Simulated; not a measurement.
# Molecular dynamics of AlTlSi₃O₈

The input (input.yaml):

```yaml
crystal:
  lattice:
    - [7.511163, 0.0, 0.0]
    - [-1.848235, 7.719568, 0.0]
    - [-2.254844, -3.604385, 7.102557]
  atoms:
    - { symbol: Al, position: [0.218174, 0.815061, 0.202437] }
    - { symbol: Al, position: [0.781826, 0.184939, 0.797563] }
    - { symbol: Tl, position: [0.154982, 0.295913, 0.291589] }
    - { symbol: Tl, position: [0.845018, 0.704087, 0.708411] }
    - { symbol: Si, position: [0.33929, 0.603848, 0.847122] }
    - { symbol: Si, position: [0.346691, 0.84031, 0.604799] }
    - { symbol: Si, position: [0.66071, 0.396152, 0.152878] }
    - { symbol: Si, position: [0.653309, 0.15969, 0.395201] }
    - { symbol: Si, position: [0.228128, 0.201036, 0.8224] }
    - { symbol: Si, position: [0.771872, 0.798964, 0.1776] }
    - { symbol: O, position: [0.220204, 0.663004, 0.984165] }
    - { symbol: O, position: [0.232681, 0.995026, 0.674557] }
    - { symbol: O, position: [0.779796, 0.336996, 0.015835] }
    - { symbol: O, position: [0.767319, 0.004974, 0.325443] }
    - { symbol: O, position: [0.253787, 0.72247, 0.371936] }
    - { symbol: O, position: [0.266859, 0.360425, 0.734053] }
    - { symbol: O, position: [0.746213, 0.27753, 0.628064] }
    - { symbol: O, position: [0.733141, 0.639575, 0.265947] }
    - { symbol: O, position: [0.982886, 0.847178, 0.149127] }
    - { symbol: O, position: [0.017114, 0.152822, 0.850873] }
    - { symbol: O, position: [0.281956, 0.667856, 0.673767] }
    - { symbol: O, position: [0.718044, 0.332144, 0.326233] }
    - { symbol: O, position: [0.409249, 0.049153, 0.298039] }
    - { symbol: O, position: [0.412042, 0.298364, 0.036812] }
    - { symbol: O, position: [0.590751, 0.950847, 0.701961] }
    - { symbol: O, position: [0.587958, 0.701636, 0.963188] }
basis:
  ecutwfc: 420.0
kpoints:
  mp_grid: { grid: [1, 1, 1] }
hamiltonian:
  xc: pbe
  dispersion: d3bj
scf:
  occupations: { method: fermi_dirac, width: 0.05 }
  lower_state_search: "off"
md:
  timestep: 1.5
  n_steps: 190
  ensemble: npt_langevin
  temperature: 1500.0
  initial_velocities: maxwell_boltzmann
  seed: 106944
  friction: 0.02
  pressure: 0.0
  fix_cell: [shape]
```

Command:

```bash
$ dft run input.yaml --threads 1 --pin off --max-ram 3072MiB --backend cpu --events-out ev --progress --plain --runs-dir out
```

It starts from an unrelaxed structure (largest force component 0.84 eV/Å).

Output, in part (warnings, step lines):

```
WARN: dispersion: an atom stands within reach of a switch of its C6 between two reference coordination numbers of its element: through that C6 alone, e_disp changes by 0.025 eV or more while the distances to its neighbours run over a stretch of 0.05 Å that contains this geometry (sites counted from …
md step     0: t =     0.00 fs  T =  1442.3 K  F+E_penalty+E_count = -36889.57257353 eV  E_kin = 4.847250 eV  conserved = -36885.50354678 eV  P_inst = -7.8931 GPa  V = 411.8271 Å³  selection 1  (9 SCF iters)
md step     1: t =     1.50 fs  T =  1451.6 K  F+E_penalty+E_count = -36889.50396416 eV  E_kin = 4.878472 eV  conserved = -36885.50105933 eV  P_inst = -7.6956 GPa  V = 411.8450 Å³  selection 1  (9 SCF iters)
md step     2: t =     3.00 fs  T =  1417.4 K  F+E_penalty+E_count = -36889.28972319 eV  E_kin = 4.763542 eV  conserved = -36885.49885186 eV  P_inst = -7.4021 GPa  V = 411.8561 Å³  selection 1  (9 SCF iters)
md step     3: t =     4.50 fs  T =  1389.5 K  F+E_penalty+E_count = -36888.98105542 eV  E_kin = 4.669680 eV  conserved = -36885.49734943 eV  P_inst = -6.9484 GPa  V = 411.7566 Å³  selection 1  (9 SCF iters)
md step     4: t =     6.00 fs  T =  1328.2 K  F+E_penalty+E_count = -36888.62547553 eV  E_kin = 4.463596 eV  conserved = -36885.49812485 eV  P_inst = -6.3389 GPa  V = 411.5647 Å³  selection 1  (9 SCF iters)
md step     5: t =     7.50 fs  T =  1208.8 K  F+E_penalty+E_count = -36888.25699480 eV  E_kin = 4.062336 eV  conserved = -36885.49428757 eV  P_inst = -5.7519 GPa  V = 411.4003 Å³  selection 1  (7 SCF iters)
md step     6: t =     9.00 fs  T =  1278.8 K  F+E_penalty+E_count = -36887.91239617 eV  E_kin = 4.297635 eV  conserved = -36885.49096713 eV  P_inst = -5.1236 GPa  V = 411.2856 Å³  selection 1  (7 SCF iters)
md step     7: t =    10.50 fs  T =  1301.1 K  F+E_penalty+E_count = -36887.66940826 eV  E_kin = 4.372780 eV  conserved = -36885.49054971 eV  P_inst = -4.7092 GPa  V = 411.1758 Å³  selection 1  (7 SCF iters)
[... lines left out ...]
```

The steps, from the saved trajectory:

```json
{"time (fs)": "0.0", "T (K)": "1442", "potential energy less start (eV)": "0.000", "conserved less start (meV/atom)": "0.00", "P (GPa)": "-7.9", "volume (Å³)": "411.8"}
{"time (fs)": "9.0", "T (K)": "1279", "potential energy less start (eV)": "1.660", "conserved less start (meV/atom)": "0.48", "P (GPa)": "-5.1", "volume (Å³)": "411.3"}
{"time (fs)": "18.0", "T (K)": "1527", "potential energy less start (eV)": "2.282", "conserved less start (meV/atom)": "0.02", "P (GPa)": "-3.7", "volume (Å³)": "410.7"}
{"time (fs)": "27.0", "T (K)": "911", "potential energy less start (eV)": "3.339", "conserved less start (meV/atom)": "0.21", "P (GPa)": "-3.1", "volume (Å³)": "409.9"}
{"time (fs)": "36.0", "T (K)": "1183", "potential energy less start (eV)": "3.297", "conserved less start (meV/atom)": "-0.36", "P (GPa)": "-1.7", "volume (Å³)": "407.1"}
{"time (fs)": "45.0", "T (K)": "1060", "potential energy less start (eV)": "3.851", "conserved less start (meV/atom)": "0.20", "P (GPa)": "0.5", "volume (Å³)": "403.2"}
{"time (fs)": "54.0", "T (K)": "1741", "potential energy less start (eV)": "2.278", "conserved less start (meV/atom)": "-0.83", "P (GPa)": "-1.2", "volume (Å³)": "402.1"}
{"time (fs)": "63.0", "T (K)": "1131", "potential energy less start (eV)": "4.079", "conserved less start (meV/atom)": "-0.06", "P (GPa)": "-0.8", "volume (Å³)": "401.8"}
{"time (fs)": "72.0", "T (K)": "1264", "potential energy less start (eV)": "3.461", "conserved less start (meV/atom)": "-0.44", "P (GPa)": "-3.7", "volume (Å³)": "403.1"}
{"time (fs)": "81.0", "T (K)": "1314", "potential energy less start (eV)": "3.124", "conserved less start (meV/atom)": "-0.17", "P (GPa)": "-3.3", "volume (Å³)": "403.6"}
{"time (fs)": "90.0", "T (K)": "1624", "potential energy less start (eV)": "2.969", "conserved less start (meV/atom)": "-0.14", "P (GPa)": "-0.9", "volume (Å³)": "401.9"}
{"time (fs)": "99.0", "T (K)": "1175", "potential energy less start (eV)": "3.754", "conserved less start (meV/atom)": "-0.03", "P (GPa)": "0.1", "volume (Å³)": "400.5"}
{"time (fs)": "108.0", "T (K)": "1161", "potential energy less start (eV)": "3.529", "conserved less start (meV/atom)": "-0.05", "P (GPa)": "-2.3", "volume (Å³)": "399.8"}
{"time (fs)": "117.0", "T (K)": "1025", "potential energy less start (eV)": "3.806", "conserved less start (meV/atom)": "0.38", "P (GPa)": "-3.7", "volume (Å³)": "398.0"}
{"time (fs)": "126.0", "T (K)": "1248", "potential energy less start (eV)": "3.696", "conserved less start (meV/atom)": "-0.11", "P (GPa)": "-2.9", "volume (Å³)": "395.0"}
{"time (fs)": "135.0", "T (K)": "1297", "potential energy less start (eV)": "4.422", "conserved less start (meV/atom)": "0.04", "P (GPa)": "-4.0", "volume (Å³)": "392.4"}
{"time (fs)": "144.0", "T (K)": "1945", "potential energy less start (eV)": "3.575", "conserved less start (meV/atom)": "-0.89", "P (GPa)": "-3.2", "volume (Å³)": "388.8"}
{"time (fs)": "153.0", "T (K)": "1611", "potential energy less start (eV)": "3.978", "conserved less start (meV/atom)": "-0.51", "P (GPa)": "1.2", "volume (Å³)": "385.5"}
{"time (fs)": "162.0", "T (K)": "1719", "potential energy less start (eV)": "4.109", "conserved less start (meV/atom)": "-0.44", "P (GPa)": "4.0", "volume (Å³)": "382.9"}
{"time (fs)": "171.0", "T (K)": "2135", "potential energy less start (eV)": "3.115", "conserved less start (meV/atom)": "-1.11", "P (GPa)": "2.3", "volume (Å³)": "383.7"}
{"time (fs)": "180.0", "T (K)": "1774", "potential energy less start (eV)": "5.111", "conserved less start (meV/atom)": "-0.38", "P (GPa)": "2.2", "volume (Å³)": "384.4"}
{"time (fs)": "189.0", "T (K)": "1851", "potential energy less start (eV)": "5.248", "conserved less start (meV/atom)": "-0.77", "P (GPa)": "1.2", "volume (Å³)": "384.1"}
{"time (fs)": "198.0", "T (K)": "1816", "potential energy less start (eV)": "5.285", "conserved less start (meV/atom)": "-0.68", "P (GPa)": "-0.6", "volume (Å³)": "384.2"}
{"time (fs)": "207.0", "T (K)": "1881", "potential energy less start (eV)": "5.362", "conserved less start (meV/atom)": "-0.39", "P (GPa)": "-1.1", "volume (Å³)": "385.0"}
{"time (fs)": "216.0", "T (K)": "1774", "potential energy less start (eV)": "5.704", "conserved less start (meV/atom)": "-0.22", "P (GPa)": "-1.1", "volume (Å³)": "386.6"}
{"time (fs)": "225.0", "T (K)": "1157", "potential energy less start (eV)": "7.047", "conserved less start (meV/atom)": "0.07", "P (GPa)": "0.5", "volume (Å³)": "388.2"}
{"time (fs)": "234.0", "T (K)": "1490", "potential energy less start (eV)": "5.473", "conserved less start (meV/atom)": "-0.43", "P (GPa)": "-2.1", "volume (Å³)": "389.6"}
{"time (fs)": "243.0", "T (K)": "1511", "potential energy less start (eV)": "5.345", "conserved less start (meV/atom)": "-0.24", "P (GPa)": "-1.1", "volume (Å³)": "391.0"}
{"time (fs)": "252.0", "T (K)": "1614", "potential energy less start (eV)": "4.286", "conserved less start (meV/atom)": "-0.48", "P (GPa)": "-1.8", "volume (Å³)": "392.0"}
{"time (fs)": "261.0", "T (K)": "1638", "potential energy less start (eV)": "4.599", "conserved less start (meV/atom)": "-0.07", "P (GPa)": "-2.6", "volume (Å³)": "394.4"}
{"time (fs)": "270.0", "T (K)": "1741", "potential energy less start (eV)": "3.830", "conserved less start (meV/atom)": "-0.51", "P (GPa)": "-3.9", "volume (Å³)": "396.5"}
{"time (fs)": "279.0", "T (K)": "1361", "potential energy less start (eV)": "4.673", "conserved less start (meV/atom)": "-0.18", "P (GPa)": "-4.0", "volume (Å³)": "398.1"}
```

All steps were run. The conserved energy stayed within 1.2 meV per atom of its start (net change -0.17 meV per atom), so the integration is sound. The mean temperature of the second half is 11 % above the set value. A run of 0.28 ps of so small a system gives no equilibrium averages. Limits of this set-up: coarse k mesh. The cell's volume went from 412 to 399 Å³.

Mean squared displacements from the first frame to the last, about the centre of mass, the cell's change included: Al 0.15 Å², Tl 0.14 Å², Si 0.09 Å², O 0.13 Å².

Last frame:

```xyz
26
Lattice="7.4305 0.0000 0.0000 -1.8284 7.6367 0.0000 -2.2306 -3.5657 7.0263" Properties=species:S:1:pos:R:3
Al -0.803 5.998 1.115
Al 3.330 -0.811 5.286
Tl -0.053 1.542 2.235
Tl 3.602 3.543 4.830
Si -0.544 2.155 5.534
Si -0.543 4.891 3.852
Si 3.661 3.048 0.720
Si 3.293 0.256 2.371
Si -0.750 -0.832 5.527
Si 3.438 6.018 0.915
O -1.772 1.843 6.784
O -1.859 5.895 4.120
O 5.118 3.274 -0.125
O 4.741 -0.671 2.221
O -0.414 4.822 2.205
O 0.035 0.624 5.231
O 2.983 0.346 3.983
O 3.308 4.384 1.487
O 5.069 6.457 0.638
O -2.283 -1.193 5.823
O -0.771 3.354 4.452
O 3.897 1.727 1.889
O 2.075 -0.345 1.583
O 2.405 2.436 -0.240
O 0.824 5.273 4.627
O 0.741 2.720 6.422
```

Time of the run: 7.6 min on 1 thread of Intel(R) Xeon(R) 6975P-C (Granite Rapids), on a shared host, peak memory 0.69 GiB.
